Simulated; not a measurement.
# MnCo: from a guess to a relaxed structure, part 2 of 2

The task: take a trial cell of MnCo to zero force and stress.

DFT PBE, scalar-relativistic, plane waves, PAW. Earlier steps stand in the parts before.

## Step 4: Final relaxation

The end of the coarse run is made exact in the group found at a tolerance of 0.06 Å and reduced to its primitive cell.

File input.yaml:

```yaml
crystal:
  lattice:
    - [0.0, 2.3271937158, 2.3271937158]
    - [2.3271937158, 0.0, 2.3271937158]
    - [2.3271937158, 2.3271937158, 0.0]
  atoms:
    - { symbol: Mn, position: [0.0, 0.0, 0.0], spin: 2.55 }
    - { symbol: Co, position: [0.5, 0.5, 0.5], spin: 0.2 }
basis:
  ecutwfc: 420
kpoints:
  mp_grid: { grid: [20, 20, 20] }
hamiltonian:
  xc: pbe
scf:
  occupations: { method: gaussian, width: 0.1 }
output:
  forces: true
  stress: true
  eigenvalues: true
  populations: true
  write_density: true
  write_potential: true
  elf: true
  volumetric_format: npy
magnetization:
  spin_polarized: true
relax:
  adjacent_minimum: "off"
  f_tol: 0.01
  max_steps: 80
  cell: { stress_tol: 0.05 }
```

Started as:

```sh
$ dft run input.yaml --threads 1 --pin off --max-ram 2560MiB --backend cpu --events-out ev --progress --plain --runs-dir out
```

The program printed:

```text
Warning: RAYON_NUM_THREADS=1 ignored (pool sized by the plan → 1); use --threads N
Engine: dft, x86_64-unknown-linux-gnu
Pseudopotentials: kind: paw
Pseudopotential: Mn, paw, valence charge 15, recommended cutoff 420 eV (normal), Mn.paw
Pseudopotential: Co, paw, valence charge 17, recommended cutoff 420 eV (normal), Co.paw
Functional definition: PBE
  parameter kappa = 0.804
  parameter beta = 0.06672455060314922
  exchange = pbe_x(kappa = kappa, mu = beta*pi^2/3)
  correlation = pbe_c(beta = beta)
Crystal: 2 atoms, lattice volume = 25.207 Å³
Basis set: ecut = 420 eV, 531 PW (Γ), exchange–correlation on 48×48×48 points (8 copies of the dense FFT grid, shifted against one another)
Bands: 22, of which v1, the nominal top of the filled ones, is band 16 counted from 1 (15 counted from 0)
Symmetry: 48 space group operations
Space group: Fm-3m (ITA 225), of the structure as read, at distance tolerance 2.9e-5 Å
Magnetic group: BNS 225.116 (UNI 1618), of the structure as read, at distance tolerance 2.9e-5 Å
k-points: 256 of 8000
Non-local potential: Mn, projectors of the file, l = 0: 3, l = 1: 2, l = 2: 3, l = 3: 1
Non-local potential: Co, projectors of the file, l = 0: 3, l = 1: 2, l = 2: 3, l = 3: 1
PAW form: soft (Blöchl's): semilocal exchange-correlation on the pseudo side does not see the compensation charge
PAW one-centre angular grid: Mn, 590 points (default); XC on 64 Gauss nodes
PAW one-centre angular grid: Co, 590 points (default); XC on 64 Gauss nodes
Initial density: superposition of atomic densities (chi_scale 0.1, normalization cell)
Starting moments: Σ|m| = 2.75 μB on 2 of 2 sites
Initial wavefunctions: pseudopotential atomic-orbital guess
Functional: x = pbe(κ = 0.804, μ = 0.2195149727645171), c = pbe(β = 0.06672455060314922)
SCF iter   1: F=—  HF=-9021.829295 eV  |F-HF|=—  |Δ(HF+E_count)|=         —  Δρ=4.46e-2 (↑4.46e-2 ↓4.36e-2)  dr2=1.28e0  dr2_m=3.84e-2  M=2.489 μB ∫|m|=2.519 μB  β_m=0.30  ethr=3.10e-3  ⟨swp⟩=4.0  Hψ=40932  notcnv=0
Mixer restart at iter 1: flushing history
preconditioner: auto → Kerker (q_TF=auto, 2.839 Å⁻¹)  [metal: Δε(μ)=0.002 eV  Ē_g=6.267 eV  σ=0.100 eV  W_gap=0.01  n_scr=14 (ndim 8)  ℏωp=29.6 eV  f_vac=0.000  D(μ)=3.59/eV (n_scr^D=58)]
spin=Collinear: Kerker preconditioning applied to the charge; magnetization (m = ρ↑ − ρ↓) channel mixes plain (no charge-response kernel on spin).
SCF iter   2: F=—  HF=-9021.703601 eV  |F-HF|=—  |Δ(HF+E_count)|=   1.26e-1  Δρ=2.30e-2 (↑9.12e-3 ↓2.30e-2)  dr2=1.65e-1  dr2_m=2.96e-2  M=2.568 μB ∫|m|=2.608 μB  β_m=0.35  ethr=3.10e-3  ⟨swp⟩=2.3  Hψ=18134  notcnv=0  defer=681
SCF iter   3: F=—  HF=-9022.467282 eV  |F-HF|=—  |Δ(HF+E_count)|=         —  Δρ=2.04e-2 (↑2.04e-2 ↓1.59e-2)  dr2=7.51e-2  dr2_m=5.36e-2  M=2.685 μB ∫|m|=2.741 μB  β_m=0.35  ethr=5.15e-4  ⟨swp⟩=2.5  Hψ=16315  notcnv=0  defer=682
Mixer restart at iter 3: flushing history
SCF iter   4: F=—  HF=-9022.885113 eV  |F-HF|=—  |Δ(HF+E_count)|=   4.18e-1  Δρ=2.01e-2 (↑2.01e-2 ↓1.10e-2)  dr2=7.01e-2  dr2_m=4.12e-2  M=2.744 μB ∫|m|=2.804 μB  β_m=0.67  ethr=2.35e-4  ⟨swp⟩=2.5  Hψ=18651  notcnv=0  defer=665
SCF iter   5: F=—  HF=-9023.348387 eV  |F-HF|=—  |Δ(HF+E_count)|=   4.63e-1  Δρ=1.13e-2 (↑1.13e-2 ↓6.98e-3)  dr2=2.66e-2  dr2_m=1.48e-2  M=2.845 μB ∫|m|=2.914 μB  β_m=0.84  ethr=2.19e-4  ⟨swp⟩=2.5  Hψ=21197  notcnv=0  defer=665
SCF iter   6: F=—  HF=-9023.364625 eV  |F-HF|=—  |Δ(HF+E_count)|=   1.62e-2  Δρ=1.12e-2 (↑1.12e-2 ↓6.34e-3)  dr2=2.46e-2  dr2_m=1.22e-2  M=2.886 μB ∫|m|=2.959 μB  β_m=0.86  ethr=8.31e-5  ⟨swp⟩=2.2  Hψ=17462  notcnv=0  defer=637
SCF iter   7: F=—  HF=-9023.362813 eV  |F-HF|=—  |Δ(HF+E_count)|=   1.81e-3  Δρ=2.97e-3 (↑2.97e-3 ↓8.95e-4)  dr2=1.48e-3  dr2_m=6.42e-4  M=2.847 μB ∫|m|=2.923 μB  β_m=0.84  ethr=7.69e-5  ⟨swp⟩=2.0  Hψ=17898  notcnv=0  defer=636
SCF iter   8: F=—  HF=-9023.363214 eV  |F-HF|=—  |Δ(HF+E_count)|=   4.01e-4  Δρ=1.28e-3 (↑1.06e-3 ↓1.28e-3)  dr2=5.93e-4  dr2_m=1.12e-4  M=2.849 μB ∫|m|=2.927 μB  β_m=0.71  ethr=4.61e-6  ⟨swp⟩=2.0  Hψ=17600  notcnv=0  defer=635
SCF iter   9: F=—  HF=-9023.362987 eV  |F-HF|=—  |Δ(HF+E_count)|=   2.26e-4  Δρ=1.12e-3 (↑1.12e-3 ↓3.30e-4)  dr2=2.75e-4  dr2_m=4.35e-5  M=2.853 μB ∫|m|=2.931 μB  β_m=0.86  ethr=1.85e-6  ⟨swp⟩=2.1  Hψ=19232  notcnv=0  defer=635
SCF iter  10: F=—  HF=-9023.363048 eV  |F-HF|=—  |Δ(HF+E_count)|=   6.10e-5  Δρ=5.95e-4 (↑5.95e-4 ↓5.26e-4)  dr2=2.18e-4  dr2_m=4.18e-7  M=2.851 μB ∫|m|=2.929 μB  β_m=0.93  ethr=8.58e-7  ⟨swp⟩=2.3  Hψ=15091  notcnv=0  defer=635
SCF iter  11: F=—  HF=-9023.363050 eV  |F-HF|=—  |Δ(HF+E_count)|=   2.33e-6  Δρ=1.49e-4 (↑1.02e-4 ↓1.49e-4)  dr2=1.08e-5  dr2_m=3.29e-7  M=2.853 μB ∫|m|=2.931 μB  β_m=0.96  ethr=6.82e-7  ⟨swp⟩=2.1  Hψ=13757  notcnv=0  defer=635
SCF iter  12: F=—  HF=-9023.363050 eV  |F-HF|=—  |Δ(HF+E_count)|=   2.61e-7  Δρ=4.30e-5 (↑4.30e-5 ↓1.80e-5)  dr2=1.72e-7  dr2_m=1.83e-7  M=2.854 μB ∫|m|=2.932 μB  β_m=0.98  ethr=3.38e-8  ⟨swp⟩=2.1  Hψ=15664  notcnv=0  defer=635
SCF iter  13: F=—  HF=-9023.363050 eV  |F-HF|=—  |Δ(HF+E_count)|=   4.23e-9  Δρ=7.85e-6 (↑7.85e-6 ↓6.14e-6)  dr2=4.61e-8  dr2_m=2.16e-9  M=2.854 μB ∫|m|=2.932 μB  β_m=0.99  ethr=5.38e-10  ⟨swp⟩=2.5  Hψ=17786  notcnv=0  defer=635
SCF iter  14: F=-9023.363050 eV  HF=-9023.363050 eV  |F-HF|=2.97e-8  |Δ(HF+E_count)|=   2.62e-9  Δρ=8.11e-6 (↑8.11e-6 ↓7.45e-6)  dr2=3.79e-8  dr2_m=1.41e-9  M=2.854 μB ∫|m|=2.932 μB  ethr=1.44e-10  ⟨swp⟩=8.2  Hψ=68188  notcnv=0
SCF 1 converged in 14 iterations: F = -9023.363050 eV  dr2 = 3.79e-8
relax step   1: F+E_penalty+E_count = -9023.36305016 eV  Δ(F+E_penalty+E_count) = +0.000e0 eV  max|allowed force component| = 1.149e-28 eV/Å  Δτ_max = 0.0000 Å  P = +1.129 GPa  Ω = 25.207 Å³  (14 SCF iters, dr2 threshold 1.00e-7 eV, accepted)
[... 16 lines left out ...]
relax step   2: F+E_penalty+E_count = -9023.36353042 eV  Δ(F+E_penalty+E_count) = -4.803e-4 eV  max|allowed force component| = 8.546e-29 eV/Å  Δτ_max = 0.0000 Å  P = +0.679 GPa  Ω = 25.303 Å³  energy of the carried Pulay correction = -5.852e-5 eV  (9 SCF iters, dr2 threshold 2.00e-7 eV, accepted)
[... 15 lines left out ...]
relax step   3: F+E_penalty+E_count = -9023.36375518 eV  Δ(F+E_penalty+E_count) = -2.248e-4 eV  max|allowed force component| = 2.112e-28 eV/Å  Δτ_max = 0.0000 Å  P = +0.017 GPa  Ω = 25.448 Å³  energy of the carried Pulay correction = -1.471e-4 eV  (11 SCF iters, dr2 threshold 2.00e-7 eV, accepted)
[... 14 lines left out ...]
relax step   4: F+E_penalty+E_count = -9023.36390026 eV  Δ(F+E_penalty+E_count) = -1.451e-4 eV  max|allowed force component| = 2.440e-28 eV/Å  Δτ_max = 0.0000 Å  P = +0.022 GPa  Ω = 25.448 Å³  stress off target by 2.23e-2 GPa  SCF on the basis re-selected at this cell (its energy is not comparable with the rows above)  (10 SCF iters)
basis re-selected at this cell: Δ(F+E_penalty+E_count) = -1.451e-4 eV, ΔP = +0.005 GPa vs the last step (what re-selecting the basis moved, of the pressure what is left beyond the Pulay correction that the steps carried, after the strain that the cell walked since its last selection, with what the two solves' SCF thresholds leave and, on support functions, any second-order correction that the steps lacked; it is no measure of the basis error at this ecutwfc). This SCF's stress stands 2.23e-2 GPa from its target on what of the cell is left free (relax.cell.stress_tol is 5.00e-2 GPa) and its largest allowed force component is 2.44e-28 eV/Å (relax.f_tol is 1.00e-2 eV/Å): within both
SCF converged after 10 iterations
Magnetization: 2.9240 μB (17.4620 up, 14.5380 down)
Absolute magnetization: 3.0027 μB (∫|ρ↑−ρ↓|, with the PAW one-centre terms)
Spin contamination: 0.0941 ħ² per cell (⟨S²⟩ above its minimum at these occupations)
Per-site moments (μB) at R_I (Å): [(2.4227748075835196, 0.9630183054953858), (0.3785169045696271, 0.9630183054953858)]
Free energy (F): -9023.363900 eV
Harris-Foulkes:  -9023.363900 eV  (|F-HF|=7.28e-12)
Internal energy: -9023.345729 eV  (E = F + TS)
E sigma→0 (E₀):  -9023.354814 eV
Entropy (-TS):   -0.018172 eV (-9.086 meV/atom)
Fermi energy:    16.108110 eV
--- Per-component energies (eV) ---
  E_band       = -499.248632
  E_kinetic    = 762.364874
  E_local      = -4991.902382  (includes V_loc(G=0)·N_el)
  E_nonlocal   = 701.735367
  E_hartree    = 2087.831683
  E_xc         = -272.118442
  E_vxc        = -349.933471  (∫ρ·V_xc dr)
  E_paw        = -2820.395178  (= ΣΔE_a)
  E_vpaw       = -797.176648  (= ΣTr[D̂ρ^β])
  E_aug_tail   = 0.000124  (compensation charges beyond the density's cutoff)
  E_ewald      = -4490.861774
  E_smearing   = -0.018172  (= −TS)
  E_closure    = -0.000000  (closes the sum)
  Σ components = -9023.363900   (vs F -9023.363900, Δ=0.00e0)
--- Forces (eV/Å), atoms counted from 1 ---
  atom   1  Mn    -0.00000000     0.00000000     0.00000000
  atom   2  Co     0.00000000    -0.00000000     0.00000000
  max |Σ_I F_I| component: 4.88e-28 eV/Å
--- Stress (GPa, compression-positive) ---
        0.022275      -0.000000      -0.000000
       -0.000000       0.022275      -0.000000
        0.000000      -0.000000       0.022275
  P = ⅓ Tr σ = 0.0223 GPa (0.223 kbar)
--- Band table (eV; the first three rows and the last of 512) ---
  k-point 0 ↑: bands = ["-78.7223", "-64.1893", "-42.0315", "-42.0315", "-42.0315", "-32.9264", "-32.9264", "-32.9264", "8.1430", "12.4324", "12.4324", "12.5584", "12.5584", "12.5584", "16.3797", "16.3797", "16.3797", "17.6772", "17.6772", "28.3440", "28.3440", "28.3440"]
  k-point 1 ↑: bands = ["-78.7222", "-64.1892", "-42.0317", "-42.0315", "-42.0315", "-32.9274", "-32.9267", "-32.9267", "8.2003", "12.4533", "12.4533", "12.5545", "12.5841", "12.5841", "16.3582", "16.3634", "16.3634", "17.6265", "17.6265", "27.8504", "28.3409", "28.3409"]
  k-point 2 ↑: bands = ["-78.7221", "-64.1891", "-42.0323", "-42.0315", "-42.0315", "-32.9302", "-32.9275", "-32.9275", "8.3709", "12.5154", "12.5154", "12.5439", "12.6606", "12.6606", "16.2960", "16.3143", "16.3143", "17.4789", "17.4789", "26.6672", "28.3360", "28.3360"]
  k-point 255 ↓: bands = ["-78.2429", "-61.4082", "-41.5805", "-41.5805", "-41.5723", "-30.2305", "-30.2305", "-30.2291", "13.3345", "13.3345", "13.6833", "13.9454", "14.9475", "15.7667", "16.1123", "17.3851", "17.3851", "17.8896", "19.4465", "19.4465", "21.9303", "22.1479"]
--- Relaxed structure (3 steps of the walk, 3 accepted, 1 SCFs on fresh bases) ---
  F+E_penalty+E_count = -9023.36390026 eV   max|allowed force component| = 2.440e-28 eV/Å   (the final SCF, on the basis selected at the relaxed cell)
  cell:  # Å, volume = 25.4485 Å³
    - [-1.6305190505265886e-33, 2.334589831503966, 2.334589831503966]
    - [2.334589831503966, 6.401061116325089e-34, 2.334589831503966]
    - [2.334589831503966, 2.334589831503966, 2.6464088495851466e-33]
  atoms:
    - { symbol: Mn, position: [9.092022801975713e-38, -7.745056461825041e-38, -9.092022806993553e-38] }
    - { symbol: Co, position: [0.49999999999999994, 0.49999999999999994, 0.49999999999999994] }
--- Löwdin populations: 2 sites ---
  site symbol       q [e]    m [muB]
     0     Mn     14.7557     2.6358
     1     Co     16.8870     0.3294
  spilling = 0.011167 (of n_electrons = 32.000000)
```

Run time: 89 s. Hardware: 1 thread of Intel Xeon at 2.70GHz, shared host; peak memory 0.57 GiB.

Step by step:

```
step  energy from step 1 (eV/cell)  largest force component (eV/Å)  pressure (GPa)  volume (Å³)
   1                        0.0000                          0.0000            1.13        25.21
   2                       -0.0005                          0.0000            0.68        25.30
   3                       -0.0007                          0.0000            0.02        25.45
   4                       -0.0009                          0.0000            0.02        25.45
```

Step 1 is the start. Step 4 repeats the geometry before it on a plane-wave basis chosen anew for that cell, so its energy need not be comparable with the rows above.

Lengths and angles in the start's conventional setting:

|  | before | after | change |
| --- | --- | --- | --- |
| a (Å) | 4.654 | 4.669 | +0.3 % |
| b (Å) | 4.654 | 4.669 | +0.3 % |
| c (Å) | 4.654 | 4.669 | +0.3 % |
| volume (Å³/atom) | 12.60 | 12.72 | +1.0 % |
| shortest distance (Å) | 2.327 | 2.335 | +0.3 % |
| space group (0.01 Å) | Fm-3m | Fm-3m | same |

The run keeps the 48 symmetry operations of the start, so it could not have lowered the symmetry.

Site by site:

| atom | moment in the atom's sphere (μB) | Löwdin electrons |
| --- | --- | --- |
| Mn1 | 2.42 | 14.76 |
| Co2 | 0.38 | 16.89 |

The Löwdin counts miss 0.36 of the 32 electrons, which the atomic orbitals do not span, so they are no charges.

Axes a, b and c in the maps are those of this run's conventional cell (a, b, c = 4.669, 4.669, 4.669 Å).

Density in a lattice plane of the grid's cell (edges 4.67 and 4.67 Å, at 0.000 of the third edge), which holds Mn and Co.

Ten even steps from '0' (0.19 e/Å³) to '9' (47.44 e/Å³):
```
431000000025752000000013
110000000001210000000001
000000000000000000000000
000000000000000000000000
000000000000000000000000
000000000000000000000000
000000000000000000000000
210000000001110000000001
752000000013431000000025
983000000024542000000038
752000000013431000000025
210000000001110000000001
000000000000000000000000
000000000000000000000000
000000000000000000000000
000000000000000000000000
000000000000000000000000
110000000001210000000001
431000000025752000000013
542000000038983000000024
```
Columns run along the first of these edges and rows up along the second, over one cell in 24 and 20 even steps from the bottom left corner. Atoms in the plane (fractional): Mn at (0.00, 0.00), Mn at (0.50, 0.50), Co at (0.00, 0.50), Co at (0.50, 1.00).

ELF in the same plane.

Ten even steps from '0' (0.16) to '9' (0.98):
```
876310100269996200101367
654100100035653000100145
321000110001110001100012
100001111000000011110000
111112221111111112221111
000011110000100001111000
110001100012321000110001
653000100145654100100035
996200101367876310100269
998300101478987410100389
996200101367876310100269
653000100145654100100035
110001100012321000110001
000011110000100001111000
111112221111111112221111
100001111000000011110000
321000110001110001100012
654100100035653000100145
876310100269996200101367
987410100389998300101478
```
Columns run along the first of these edges and rows up along the second, over one cell in 24 and 20 even steps from the bottom left corner. Atoms in the plane (fractional): Mn at (0.00, 0.00), Mn at (0.50, 0.50), Co at (0.00, 0.50), Co at (0.50, 1.00).

Both are smooth fields of the valence electrons: close to the nuclei they are not physical.

Spin density (up less down) in a lattice plane of the grid's cell (edges 4.67 and 4.67 Å, at 0.000 of the third edge), which holds Mn and Co.

Ten even steps from ' ' (-0.02 e/Å³) to '@' (5.35 e/Å³):
```
**++::                ......                ::++
::::..                                      ..::
                                                
                                                
                                                
                                                
                                                
                    ..::::::..                  
....                ::++**++::                ..
--::                --##@@##--                ::
....                ::++**++::                ..
                    ..::::::..                  
                                                
                                                
                                                
                                                
                                                
::::..                                      ..::
**++::                ......                ::++
@@##--                ::--::                --##
```
Columns run along the first of these edges and rows up along the second, over one cell in 24 and 20 even steps from the bottom left corner. Atoms in the plane (fractional): Mn at (0.00, 0.00), Mn at (0.50, 0.50), Co at (0.00, 0.50), Co at (0.50, 1.00).

## Step 5: Changing settings: mp_grid.shift [0.5, 0.5, 0.5], xc lda

File input.yaml:

```yaml
crystal:
  lattice:
    - [0.0, 2.3345898315, 2.3345898315]
    - [2.3345898315, 0.0, 2.3345898315]
    - [2.3345898315, 2.3345898315, 0.0]
  atoms:
    - { symbol: Mn, position: [0.0, 0.0, 0.0], spin: 2.55 }
    - { symbol: Co, position: [0.5, 0.5, 0.5], spin: 0.2 }
basis:
  ecutwfc: 420
kpoints:
  mp_grid: { grid: [20, 20, 20], shift: [0.5, 0.5, 0.5] }
hamiltonian:
  xc: lda
scf:
  occupations: { method: gaussian, width: 0.1 }
output:
  forces: true
  eigenvalues: true
  stress: true
magnetization:
  spin_polarized: true
```

Started as:

```sh
$ dft run input.yaml --threads 1 --pin off --max-ram 2560MiB --backend cpu --events-out ev --progress --plain --runs-dir out
```

The program printed, shortened:

```text
Warning: crystal.symmetry: narrowed to the stabiliser of the k-point mesh — unitary ops 48 → 12; excluded 36 operations that carry a point of the 20×20×20 mesh (shift [0.5, 0.5, 0.5]) off the mesh (the run samples exactly the mesh kpoints.mp_grid names, as under crystal.symmetry.detect: [...]
Warning: RAYON_NUM_THREADS=1 ignored (pool sized by the plan → 1); use --threads N
[...]
[... 3 set-up lines as earlier in the session ...]
Functional definition: SPW92
[...]
Crystal: 2 atoms, lattice volume = 25.448 Å³
Basis set: ecut = 420 eV, 531 PW (Γ)
Bands: 22, of which v1, the nominal top of the filled ones, is band 16 counted from 1 (15 counted from 0)
Symmetry: 12 space group operations
k-points: 770 of 8000
[...]
Starting moments: Σ|m| = 2.75 μB on 2 of 2 sites
[...]
SCF iter  14: F=-8902.153689 eV  HF=-8902.153689 eV  |F-HF|=1.63e-8  |Δ(HF+E_count)|=  2.53e-10  Δρ=5.55e-6 (↑3.22e-6 ↓5.55e-6)  dr2=1.74e-8  dr2_m=3.30e-10  M=2.738 μB ∫|m|=2.773 μB  ethr=3.45e-11  ⟨swp⟩=4.5  Hψ=116181  notcnv=0
[...]
SCF converged after 14 iterations
Magnetization: 2.7377 μB (17.3689 up, 14.6311 down)
Absolute magnetization: 2.7726 μB (∫|ρ↑−ρ↓|, with the PAW one-centre terms)
Spin contamination: 0.0793 ħ² per cell (⟨S²⟩ above its minimum at these occupations)
Per-site moments (μB) at R_I (Å): [(2.257390367195696, 0.9630183054937501), (0.33976350475226075, 0.9630183054937501)]
Free energy (F): -8902.153689 eV
[...]
E sigma→0 (E₀):  -8902.144841 eV
Entropy (-TS):   -0.017696 eV (-8.848 meV/atom)
Fermi energy:    15.723226 eV
[...]
--- Forces (eV/Å), atoms counted from 1 ---
  atom   1  Mn    -0.00000000     0.00000000    -0.00000000
  atom   2  Co     0.00000000     0.00000000     0.00000000
[...]
--- Stress (GPa, compression-positive) ---
      -15.489371      -0.000044      -0.000044
       -0.000044     -15.489371      -0.000044
       -0.000044      -0.000044     -15.489371
  P = ⅓ Tr σ = -15.4894 GPa (-154.894 kbar)
--- Band table (eV; the first three rows and the last of 1540) ---
[... band rows left out ...]
[...]
```

Wall time 70 s (1 thread of Intel Xeon at 2.70GHz, shared host); peak memory 0.94 GiB.

| run | ending | energy change | pressure (GPa) | gap (eV) | abs. moment (μB) | force (eV/Å) | cycles | time |
| --- | --- | --- | --- | --- | --- | --- | --- | --- |
| step 4 | converged | - | 0.0 | 0.00 | 3.00 | 0.00 | - | 89 s |
| variant | converged | not comparable | -15.5 | 0.00 | 2.77 | 0.00 | 14 | 70 s |

A change of functional puts the total energy on another scale; the pressure goes from 0.0 to -15.5 GPa and the absolute moment goes from 3.00 to 2.77 μB. The k-point mesh changed too.

## Step 6: What came out

What follows sums up all 2 parts. Changes of volume or cell count from the first structure of part 1.

| quantity | value |
| --- | --- |
| symmetry at the end (tolerance 0.05 Å) | space group Fm-3m (No. 225) |
| conventional cell | a = 4.669 Å, b = 4.669 Å, c = 4.669 Å, α = 90.00°, β = 90.00°, γ = 90.00° |
| volume | 12.72 Å³/atom |
| energy over the elements | +0.83 eV/atom |
| gap on the mesh | none (metal) |
| total moment | 2.92 μB/cell |

**Reading.** The space group Fm-3m (No. 225) is kept, and the volume per atom grows by 9.6 % from the first guess. The formation energy is positive, so the separate elements lie lower. No finished test with a distortion of lower symmetry is shown, so the end may be a saddle point. Other magnetic orders were not searched.
